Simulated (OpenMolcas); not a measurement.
# Ce³⁺ among point charges: CASSCF and CASPT2 levels and susceptibility

How does a field of 8 point charges split the states of Ce³⁺, and what χT follows?

Method: state-averaged CASSCF and CASPT2, spin-orbit coupling by RASSI with atomic mean-field integrals. Code: OpenMolcas 26.06.

## Step 1: What is computed

```
Species                           : Ce³⁺ (cerium, Z = 58, 55 electrons)
Basis                             : ANO-RCC-VDZP [7s6p4d2f1g], 68 functions
Scalar Hamiltonian                : DKH2, point nucleus
Inactive shells                   : 1s 2s 2p 3s 3p 3d 4s 4p 4d 5s 5p
Active space                      : 1 electron in 7 orbitals (4f)
Some configurations of this space : 4f
Orbitals                          : optimised for the highest spin of each parity, averaged over all roots
```

The outer shells:

4f
```
4f [↑ ][  ][  ][  ][  ][  ][  ]
```

The ion sits among 8 point charges of -1 e arranged as a hexagonal bipyramid (D6h), 2.79 Å from the ion, with the axial distance 2.874 Å.

Each step is its own input file, run in one work folder so that later steps find the files of earlier ones. Labels, J, g values, rates, χT and fits are worked out afterwards by a script from the matrices that RASSI stores. The input lists half of the charges; inversion (Group=XYZ) makes the rest.

## Step 2: One- and two-electron integrals

a.inp reads:

```
&GATEWAY
Coord
1

Ce 0.0 0.0 0.0
Basis=ANO-RCC-VDZP
Group=XYZ
NoMove
AngMom=0.0 0.0 0.0
AMFI
XField
4 Angstrom 0
2.790000 0.000000 0.000000 -1.000000
1.395000 2.416211 0.000000 -1.000000
1.395000 -2.416211 0.000000 -1.000000
0.000000 0.000000 2.873700 -1.000000
&SEWARD
```

On the command line:

```
$ OMP_NUM_THREADS=1 MOLCAS_MEM=2252 MOLCAS_PROJECT=a pymolcas a.inp > a.log
```

Log:

```text
Basis set label: CE.ANO-RCC...7S6P4D2F1G.

      Electronic valence basis set:
      ------------------
      Associated Effective Charge  58.000000 au
      Associated Actual Charge     58.000000 au
      Nuclear Model: Point charge

      Shell  nPrim  nBasis  Cartesian Spherical Contaminant
         s      25       7        X
         p      22       6        X
         d      15       4                 X
         f      11       2                 X
         g       4       1                 X
                  Relativistic Douglas-Kroll-Hess integrals:
                    - DKH order of Hamiltonian: 2
                    - DKH order of Properties : 0
                  Atomic mean-field integrals
```

## Step 3: CASSCF: doublets of odd parity, 7 roots

a.inp reads:

```
&RASSCF
FileOrb=start.orb
Symmetry=2
Spin=2
nActEl=1 0 0
Inactive=15 12
Ras2=0 7
CIRoot=7 7 1
SDav=7
CIMx=300
Iter=120 100
PrWF=0.3
OrbListing=Nothing
MaxOrb=0
>>> COPY $Project.JobIph JOB001
```

On the command line:

```
$ OMP_NUM_THREADS=1 MOLCAS_MEM=2252 MOLCAS_PROJECT=a pymolcas a.inp > a.log
```

start.orb holds the contracted functions of the basis, ordered by shell, or the orbitals of the step before.

Log:

```text
Wave function specifications:
      -----------------------------

      Number of closed shell electrons          54
      Number of electrons in active shells       1
      Max number of holes in RAS1 space          0
      Max nr of electrons in RAS3 space          0
      Number of inactive orbitals               27
      Number of active orbitals                  7
      Number of secondary orbitals              34
      Spin quantum number                      0.5
      State symmetry                             2
Orbital specifications:
      -----------------------

      Symmetry species                           1   2
                                                ag  au
      Frozen orbitals                            0   0
      Inactive orbitals                         15  12
      Active orbitals                            0   7
      RAS1 orbitals                              0   0
      RAS2 orbitals                              0   7
      RAS3 orbitals                              0   0
      Secondary orbitals                        21  13
      Deleted orbitals                           0   0
      Number of basis functions                 36  32
      Number of CSFs                             7
      Number of root(s) required                 7
      Iter CI   SX   CI       RASSCF       Energy    max ROT     max BLB   max BLB  Level Ln srch  Step   QN
          iter iter root      energy       change     param      element    value   shift minimum  type update
 Nr of preliminary CI iterations:   1
      Total energies have been shifted. Add                -8000.00 au
        1   1    6    0  -856.54670772    0.00E+00   6.79E-02   10  20 2  1.00E-01*  0.47   0.00    SX    NO
        2   1    6    0  -856.56748599   -2.08E-02* -6.05E-03   13  26 1  2.61E-02*  0.56   0.00    SX    NO
        3   1    6    0  -856.56863641   -1.15E-03*  2.72E-03   10  20 2  1.05E-02*  0.56   0.00    SX    NO
        4   1    5    0  -856.56875711   -1.21E-04*  1.01E-03   10  20 2  3.88E-03*  0.56   0.00    SX    NO
        5   1    5    0  -856.56877462   -1.75E-05*  6.61E-04   10  20 2  1.58E-03*  0.56   1.66    LS   YES
        6   1    4    0  -856.56877787   -3.25E-06* -9.76E-05   12  25 1 -4.47E-04*  0.56   1.00    QN   YES
        7   1    4    0  -856.56877813   -2.57E-07*  7.44E-05   10  17 2 -1.76E-04*  0.56   1.22    QN   YES
        8   1    4    0  -856.56877818   -4.82E-08* -3.44E-05   10  17 2 -6.05E-05   0.56   1.35    QN   YES
        9   1    3    0  -856.56877819   -7.11E-09   5.58E-06   13  26 1  1.37E-05   0.56   1.17    QN   YES
      Convergence after  9 iterations
       10   1    3    0  -856.56877819   -4.77E-10   5.58E-06   12  16 2  4.76E-06   0.56   1.17    QN   YES
      Natural orbitals and occupation numbers for root  1
      sym 2:  -0.000000  -0.000000   1.000000   0.000000   0.000000   0.000000   0.000000
      Natural orbitals and occupation numbers for root  2
      sym 2:  -0.000000  -0.000000  -0.000000   0.000000   1.000000  -0.000000  -0.000000
      Natural orbitals and occupation numbers for root  3
      sym 2:  -0.000000   0.000000  -0.000000   1.000000   0.000000  -0.000000   0.000000
::    RASSCF root number  1 Total energy:  -8856.56986629
::    RASSCF root number  2 Total energy:  -8856.56986629
::    RASSCF root number  3 Total energy:  -8856.56968268
::    RASSCF root number  4 Total energy:  -8856.56961338
::    RASSCF root number  5 Total energy:  -8856.56961338
::    RASSCF root number  6 Total energy:  -8856.56662919
::    RASSCF root number  7 Total energy:  -8856.56617610
```

## Step 4: State interaction with spin-orbit coupling

a.inp reads:

```
&RASSI
NrOfJobIphs=1 7
1 2 3 4 5 6 7
IphNames
JOB001
EJob
SpinOrbit
DIPRint=1.0
SOCoupling=1000.0
Subsets=2
Property=9
'ANGMOM' 1 'ANGMOM' 2 'ANGMOM' 3 'MLTPL  1' 1 'MLTPL  1' 2 'MLTPL  1' 3
'AMFI' 1 'AMFI' 2 'AMFI' 3
SOProperty=3
'ANGMOM' 1 'ANGMOM' 2 'ANGMOM' 3
```

Log:

```text
SPIN-FREE ENERGIES:
  (Shifted by EMIN (a.u.) =      -8856.5698662862)

 SF State       Relative EMIN(au)   Rel lowest level(eV)    D:o, cm**(-1)      L_eff

     1             0.0000000000        0.0000000000              0.0000         3.0
     2             0.0000000000        0.0000000000              0.0000         3.0
     3             0.0001836063        0.0049961806             40.2969         3.0
     4             0.0002529068        0.0068819446             55.5066         3.0
     5             0.0002529068        0.0068819446             55.5066         3.0
     6             0.0032370913        0.0880857410            710.4594         3.0
     7             0.0036901823        0.1004149756            809.9014         3.0
     Dipole printing threshold changed to   1.00000000E+00
Eigenvalues of complex Hamiltonian:
   -----------------------------------
  (Shifted by EMIN (a.u.) =      -8856.5698662862)

 SO State       Relative EMIN(au)   Rel lowest level(eV)    D:o, cm**(-1)     J-value

     1            -0.0062366255        0.0000000000              0.0000         2.5
     2            -0.0062366255        0.0000000000              0.0000         2.5
     3            -0.0061213454        0.0031369315             25.3011         2.1
     4            -0.0061213454        0.0031369315             25.3011         2.1
     5            -0.0034857514        0.0748550979            603.7471         1.2
     6            -0.0034857514        0.0748550979            603.7471         1.2
     7             0.0048053070        0.3004662920           2423.4241         3.2
     8             0.0048053070        0.3004662920           2423.4241         3.2
     9             0.0048387951        0.3013775491           2430.7739         3.5
    10             0.0048387951        0.3013775491           2430.7739         3.5
    11             0.0055788421        0.3215152532           2593.1954         2.6
    12             0.0055788421        0.3215152532           2593.1954         2.6
    13             0.0082374716        0.3938602488           3176.6971         1.4
    14             0.0082374716        0.3938602488           3176.6971         1.4
Weights of the five most important spin-orbit-free states for each spin-orbit state.

 SO State  Total energy (au)           Spin-free states, spin, and weights
 -------------------------------------------------------------------------------------------------------
    1        -0.006237       3 0.5  0.4203    1 0.5  0.2898    2 0.5  0.2898    5 0.5  0.0000    4 0.5  0.0000
    2        -0.006237       3 0.5  0.4203    1 0.5  0.2898    2 0.5  0.2898    5 0.5  0.0000    4 0.5  0.0000
    3        -0.006121       4 0.5  0.3525    5 0.5  0.3525    2 0.5  0.1475    1 0.5  0.1475    3 0.5  0.0000
    4        -0.006121       4 0.5  0.3525    5 0.5  0.3525    2 0.5  0.1475    1 0.5  0.1475    3 0.5  0.0000
    5        -0.003486       6 0.5  0.3945    7 0.5  0.3653    5 0.5  0.1201    4 0.5  0.1201    3 0.5  0.0000
    6        -0.003486       6 0.5  0.3945    7 0.5  0.3653    5 0.5  0.1201    4 0.5  0.1201    3 0.5  0.0000
    7         0.004805       1 0.5  0.3525    2 0.5  0.3525    4 0.5  0.1475    5 0.5  0.1475    3 0.5  0.0000
    8         0.004805       1 0.5  0.3525    2 0.5  0.3525    4 0.5  0.1475    5 0.5  0.1475    3 0.5  0.0000
    9         0.004839       3 0.5  0.5797    2 0.5  0.2102    1 0.5  0.2102    5 0.5  0.0000    4 0.5  0.0000
   10         0.004839       3 0.5  0.5797    2 0.5  0.2102    1 0.5  0.2102    5 0.5  0.0000    4 0.5  0.0000
   11         0.005579       5 0.5  0.3795    4 0.5  0.3795    6 0.5  0.1414    7 0.5  0.0996    3 0.5  0.0000
   12         0.005579       5 0.5  0.3795    4 0.5  0.3795    6 0.5  0.1414    7 0.5  0.0996    3 0.5  0.0000
```

These steps took 2.9 s in all on 1 thread of Intel Xeon Platinum 8488C (Sapphire Rapids), shared host.

Spin-free states:

```csv
state,degeneracy,E (cm-1),free-ion L (%)
doublet,2,0,F (100)
doublet,1,40,F (100)
doublet,2,56,F (100)
doublet,1,710,F (100)
doublet,1,810,F (100)
```

With spin-orbit coupling:

```json
{"E (cm-1)": "0.0", "Degeneracy": "2", "2S+1": "2", "J": "2.50", "abs mJ (%)": "1/2 (100)", "g": "0.84 2.58 2.58"}
{"E (cm-1)": "25.3", "Degeneracy": "2", "2S+1": "2", "J": "2.50", "abs mJ (%)": "3/2 (100)", "g": "0.00 0.00 2.59"}
{"E (cm-1)": "603.7", "Degeneracy": "2", "2S+1": "2", "J": "2.52", "abs mJ (%)": "5/2 (100)", "g": "0.02 0.02 4.48"}
{"E (cm-1)": "2423", "Degeneracy": "2", "2S+1": "2", "J": "3.50", "abs mJ (%)": "3/2 (100)", "g": "0.00 0.00 3.41"}
{"E (cm-1)": "2431", "Degeneracy": "2", "2S+1": "2", "J": "3.50", "abs mJ (%)": "1/2 (100)", "g": "1.16 4.58 4.58"}
{"E (cm-1)": "2593", "Degeneracy": "2", "2S+1": "2", "J": "3.49", "abs mJ (%)": "5/2 (100)", "g": "0.27 0.27 5.50"}
{"E (cm-1)": "3177", "Degeneracy": "2", "2S+1": "2", "J": "3.50", "abs mJ (%)": "7/2 (100)", "g": "0.28 0.28 7.98"}
```

Principal g values are given for doublets only; a zero marks a field direction without first-order Zeeman splitting.

Powder χT (cm³ K/mol): 0.48 at 2 K, 0.54 at 5 K, 0.62 at 10 K, 0.70 at 20 K, 0.72 at 50 K, 0.73 at 100 K, 0.74 at 150 K, 0.75 at 200 K, 0.76 at 250 K, 0.77 at 300 K.

Stevens parameters of the J = 5/2 multiplet, 604 cm⁻¹ wide (cm⁻¹): B20 = 3.564e+01, B40 = 6.284e-01.

Orbitals of the lowest block (energies include the constant potential of the surroundings):

```csv
shell,space,energy (hartree),mean occupation,⟨r²⟩ (bohr²)
1s,inactive,-1491.5371,2.000,0.000786
2s,inactive,-242.3931,2.000,0.0130
2p,inactive,-217.1231,6.000,0.0104
3s,inactive,-53.4069,2.000,0.0879
3p,inactive,-45.1422,6.000,0.0879
3d,inactive,-33.2492,10.000,0.0753
4s,inactive,-11.0245,2.000,0.457
4p,inactive,-8.2134,6.000,0.515
4d,inactive,-4.0095,10.000,0.643
4f,RAS2,,1.000,1.32
5s,inactive,-1.2066,2.000,2.60
5p,inactive,-0.3959,6.000,3.36
```

## Step 5: CASPT2: IPEA 0.25, imaginary shift 0.1 (closed shells correlated: 5s 5p)

a.inp reads:

```
>>> COPY JOB001 $Project.JobIph
&CASPT2
Multistate=7 1 2 3 4 5 6 7
NoMult
Frozen=14 9
IPEA=0.25
Imaginary=0.1
MaxIter=60
WThr=0.0 0.3 0.05
PrWF=0.5
NoMix
```

Log:

```text
Orbital specifications:
      -----------------------

      Symmetry species                           1   2
                                                ag  au
      Frozen orbitals                           14   9
      Inactive orbitals                          1   3
      Active orbitals                            0   7
      Secondary orbitals                        21  13
      Deleted orbitals                           0   0
      Number of basis functions                 36  32
Type of calculation                        SS-CASPT2
      Fock operator                              state-specific
      IPEA shift                                 0.25
      Real shift                                 0.00
      Imaginary shift                            0.10
      The input orbitals will be transformed to quasi-canonical
Reference energy:       -8856.5698662862
      E2 (Non-variational):      -0.1708317157
      Shift correction:          -0.0001765708
      E2 (Variational):          -0.1710082866
      Total energy:           -8856.7408745728
      Residual norm:              0.0000005508
      Reference weight:           0.94952
      Contributions to the CASPT2 correlation energy
      Active & Virtual Only:          0.0000000001
      One Inactive Excited:          -0.0256597687
      Two Inactive Excited:          -0.1451719472
Reference energy:       -8856.5698662861
      E2 (Non-variational):      -0.1705805331
      Shift correction:          -0.0001752032
      E2 (Variational):          -0.1707557362
      Total energy:           -8856.7406220223
      Residual norm:              0.0000005250
      Reference weight:           0.94970
      Contributions to the CASPT2 correlation energy
      Active & Virtual Only:          0.0000000001
      One Inactive Excited:          -0.0254070366
      Two Inactive Excited:          -0.1451734965
::    CASPT2 Root  1     Total energy:  -8856.74087457
::    CASPT2 Root  2     Total energy:  -8856.74062202
::    CASPT2 Root  3     Total energy:  -8856.74004192
::    CASPT2 Root  4     Total energy:  -8856.73996494
::    CASPT2 Root  5     Total energy:  -8856.73996967
::    CASPT2 Root  6     Total energy:  -8856.73669650
::    CASPT2 Root  7     Total energy:  -8856.73608649
```

This run: 1.7 s of run time, 1 thread of Intel Xeon Platinum 8488C (Sapphire Rapids), shared host.

SS-CASPT2: lowest energy less the reference's lowest, -0.1709 hartree; reference weights 0.950.

States without spin-orbit coupling:

```csv
state,degeneracy,E (cm-1),free-ion L (%)
doublet,2,0,F (100)
doublet,1,155,F (100)
doublet,2,171,F (100)
doublet,1,889,F (100)
doublet,1,1023,F (100)
```

With spin-orbit coupling:

| E (cm-1) | Degeneracy | 2S+1 | J | abs mJ (%) | g |
| --- | --- | --- | --- | --- | --- |
| 0 | 2 | 2 | 2.50 | 1/2 (100) | 0.79 2.59 2.59 |
| 59 | 2 | 2 | 2.50 | 3/2 (100) | 0.00 0.00 2.63 |
| 730 | 2 | 2 | 2.52 | 5/2 (100) | 0.02 0.02 4.50 |
| 2410 | 2 | 2 | 3.50 | 3/2 (100) | 0.00 0.00 3.37 |
| 2450 | 2 | 2 | 3.50 | 1/2 (100) | 1.21 4.60 4.60 |
| 2680 | 2 | 2 | 3.48 | 5/2 (100) | 0.33 0.33 5.45 |
| 3330 | 2 | 2 | 3.50 | 7/2 (100) | 0.35 0.35 7.96 |

Powder χT (cm³ K/mol): 0.46 at 2 K, 0.48 at 5 K, 0.52 at 10 K, 0.60 at 20 K, 0.70 at 50 K, 0.73 at 100 K, 0.74 at 150 K, 0.74 at 200 K, 0.75 at 250 K, 0.76 at 300 K.

## Step 6: The methods side by side

A. CASSCF
B. SS-CASPT2, IPEA 0.25, imaginary shift 0.1 (closed shells correlated: 5s 5p)

```csv
method,ground state,first state of that spin (cm-1),first gap with spin-orbit (cm-1),χT at 300 K
A,doublet,doublet 40.3,25.3,0.77
B,doublet,doublet 155,58.9,0.76
```

## Step 7: Outcome

| quantity | value |
| --- | --- |
| method | SS-CASPT2, IPEA 0.25, imaginary shift 0.1 (closed shells correlated: 5s 5p) |
| spin-free ground state | doublet, 2-fold in its orbital part |
| first state of the same spin within the active space | doublet at 155 cm⁻¹ |
| lowest level | 2-fold, g = 0.79, 2.59, 2.59 |
| next level | 58.9 cm⁻¹ |
| χT at 300 K | 0.76 cm³ K/mol |
| effective moment at 300 K | 2.47 μB |

Cost by method:

```csv
method,time of its own steps,time with the reference
A. CASSCF,2.9 s,2.9 s
"B. SS-CASPT2, IPEA 0.25, imaginary shift 0.1, +5s 5p",1.7 s,4.6 s
```

Times are of one thread on a shared host.

What this shows: The spin-free ground state (doublet) comes to 100 % from free-ion F terms and keeps the highest spin of the shell. CASPT2 does not keep the components of a term degenerate, and the means are used. Point charges carry no covalency, so the field is a model and not that of real ligands.
